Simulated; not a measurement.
A run of the program is set up as follows.

The input input:

```
crystal:
  lattice:
    - [2.7094150211, 0.0, 0.0]
    - [-1.3547075106, 2.3464222377, 0.0]
    - [0.0, 0.0, 4.2983681]
  atoms:
    - { symbol: Rh, position: [0.6666666667, 0.3333333333, 0.0] }
    - { symbol: Ru, position: [0.0, 0.0, 0.5] }
hamiltonian:
  xc: pbe0
  pseudopotentials: { kind: paw_fr }
magnetization:
  noncollinear: true
  spin_orbit: true
kpoints:
  mp_grid: { grid: [5, 5, 3] }
scf:
  occupations: { method: fermi_dirac, width: 0.05 }
output:
  forces: true
  stress: true
  eigenvalues: true
  write_density: true
  write_potential: true
  elf: true
  volumetric_format: npy
```

(1) What does it give for the band gap on the k mesh?

(2) Predict the pressure.

Results:

(1) none (metal or under the smearing width).

(2) -7.2 GPa.

Caveat: the k mesh is coarse (spacing up to 0.54 Å⁻¹), so the values aren't converged, least of all with exact exchange; the PAW data sets come from PBE, with cores solved anew for the run's functional, which leaves a small shift of forces and pressure; the thresholds are loose for stress.

Timing: the PBE0 single point with spin-orbit coupling behind this (2 atoms in its input) took 33 s on one NVIDIA H100 GPU, with 2 threads of AMD EPYC 7R13 (Zen 3). The host was shared with other jobs. The program was a development build.
